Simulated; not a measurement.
# CsH: testing the settings of Wannier runs

Which of these Wannier inputs for CsH end well? Each is run as it stands.

Computed with an electronic-structure code (plane waves, PAW; the settings change from run to run, as each input shows, unless a step's input says otherwise).

### 1 The system as given

It takes space group Fm-3m (No. 225, cubic). The conventional cell has a = 6.378 Å, b = 6.378 Å, c = 6.378 Å, α = 90.00°, β = 90.00°, γ = 90.00°. Around Cs (site symmetry m-3m) lie 6 H at 3.19 Å. H (site symmetry m-3m) has 6 Cs at 3.19 Å as nearest neighbours.

As a file:

```cif
data_structure
_symmetry_space_group_name_H-M 'Fm-3m'
_symmetry_Int_Tables_number 225
_cell_length_a 6.3784
_cell_length_b 6.3784
_cell_length_c 6.3784
_cell_angle_alpha 90.000
_cell_angle_beta 90.000
_cell_angle_gamma 90.000
_cell_volume 259.50
loop_
_atom_site_label
_atom_site_type_symbol
_atom_site_symmetry_multiplicity
_atom_site_Wyckoff_symbol
_atom_site_fract_x
_atom_site_fract_y
_atom_site_fract_z
_atom_site_occupancy
Cs1 Cs 4 a 0.00000 0.00000 0.00000 1
H1 H 4 b 0.50000 0.00000 0.00000 1
```

The cell was relaxed beforehand with r2SCAN; those runs aren't shown. No run includes spin-orbit coupling, which matters for Cs.

### 2 Try 1

Input file input.yaml:

```yaml
crystal:
  lattice:
    - [0.0, 3.1892011611, 3.1892011611]
    - [3.1892011611, 0.0, 3.1892011611]
    - [3.1892011611, 3.1892011611, 0.0]
  atoms:
    - { symbol: Cs, position: [0.0, 0.0, 0.0] }
    - { symbol: H, position: [0.5, 0.5, 0.5] }
kpoints:
  mp_grid: { grid: [6, 6, 6] }
  band_path:
    path:
      - [[0.0, 0.0, 0.0], [0.5, -2.447597533479e-36, 0.5], [0.625, 0.25, 0.625]]
      - [[0.375, 0.375, 0.75], [0.0, 0.0, 0.0], [0.5, 0.5, 0.5], [0.5, 0.25, 0.75], [0.5, -2.447597533479e-36, 0.5]]
    npoints: 10
hamiltonian:
  xc: pbe
scf:
  occupations: { method: fixed }
  n_extra_bands: 7
output:
  forces: false
  stress: false
  eigenvalues: true
  wannier:
    kmesh: [4, 4, 4]
    projections: [{ species: Cs, l: f }]
    minimise: true
    write_hr: true
    conv_tol: 1.0e-08
    max_iter: 1000
    disentanglement: { window: [-6.73, 17.6], frozen_window: [1.27, 5.2] }
```

Started as:

```bash
dft run input.yaml --threads 4 --pin off --max-ram 3686MiB --backend cpu --events-out ev --progress --plain --runs-dir out
```

Output:

```text
Error: inconsistent input (output.wannier.projections): the file of Cs doesn't list 4f, and it can't be added: PBE doesn't bind the shell 4f of the free atom, whose level lies at +0.78 eV. Type an atom or ion with it (hamiltonian.pseudopotentials.projection_atoms), take another file or name another shell
```

Run time: 0.09 s. Hardware: 4 threads of Arm Neoverse V2, shared host; peak memory 0.071 GiB.

**Diagnosis.** Refused before any calculation. F orbitals are asked of an element that binds none here. To mend it, project on valence shells.

### 3 Try 2

input.yaml: that of step 2 with these lines changed.

```diff
@@ -19,3 +19,3 @@
   occupations: { method: fixed }
-  n_extra_bands: 7
+  n_extra_bands: 6
 output:
@@ -26,3 +26,3 @@
     kmesh: [4, 4, 4]
-    projections: [{ species: Cs, l: f }]
+    projections: [{ species: H, l: s, shell: 1 }, { species: H, l: d, shell: 3 }]
     minimise: true
@@ -31,2 +31 @@
     max_iter: 1000
-    disentanglement: { window: [-6.73, 17.6], frozen_window: [1.27, 5.2] }
```

Started as:

```bash
dft run input.yaml --threads 4 --pin off --max-ram 3686MiB --backend cpu --events-out ev --progress --plain --runs-dir out
```

Output:

```text
Error: inconsistent input (output.wannier.projections): the file of H doesn't list 3d, and it can't be added: PBE doesn't bind the shell 3d of the free atom, whose level lies at +0.75 eV. Type an atom or ion with it (hamiltonian.pseudopotentials.projection_atoms), take another file or name another shell
```

Run time: 0.06 s. Hardware: 4 threads of Arm Neoverse V2, shared host; peak memory 0.07 GiB.

What is wrong: The program refused the input. The shell asked for is neither in the PAW file nor bound in the atom. Fix: project on a shell that the file lists.

### 4 How the runs ended

| try | settings | ended | fault | time |
| --- | --- | --- | --- | --- |
| 1 | PBE, 7 functions, 4×4×4, window -6.73 to 17.6 eV, frozen 1.27 to 5.2 eV | refused | f orbitals are asked of an element that binds none here | 0.09 s |
| 2 | PBE, 6 functions, 4×4×4 | refused | the shell asked for is neither in the PAW file nor bound in the atom | 0.06 s |

2 refused. No run passed without a fault or warning, so no result is quoted.
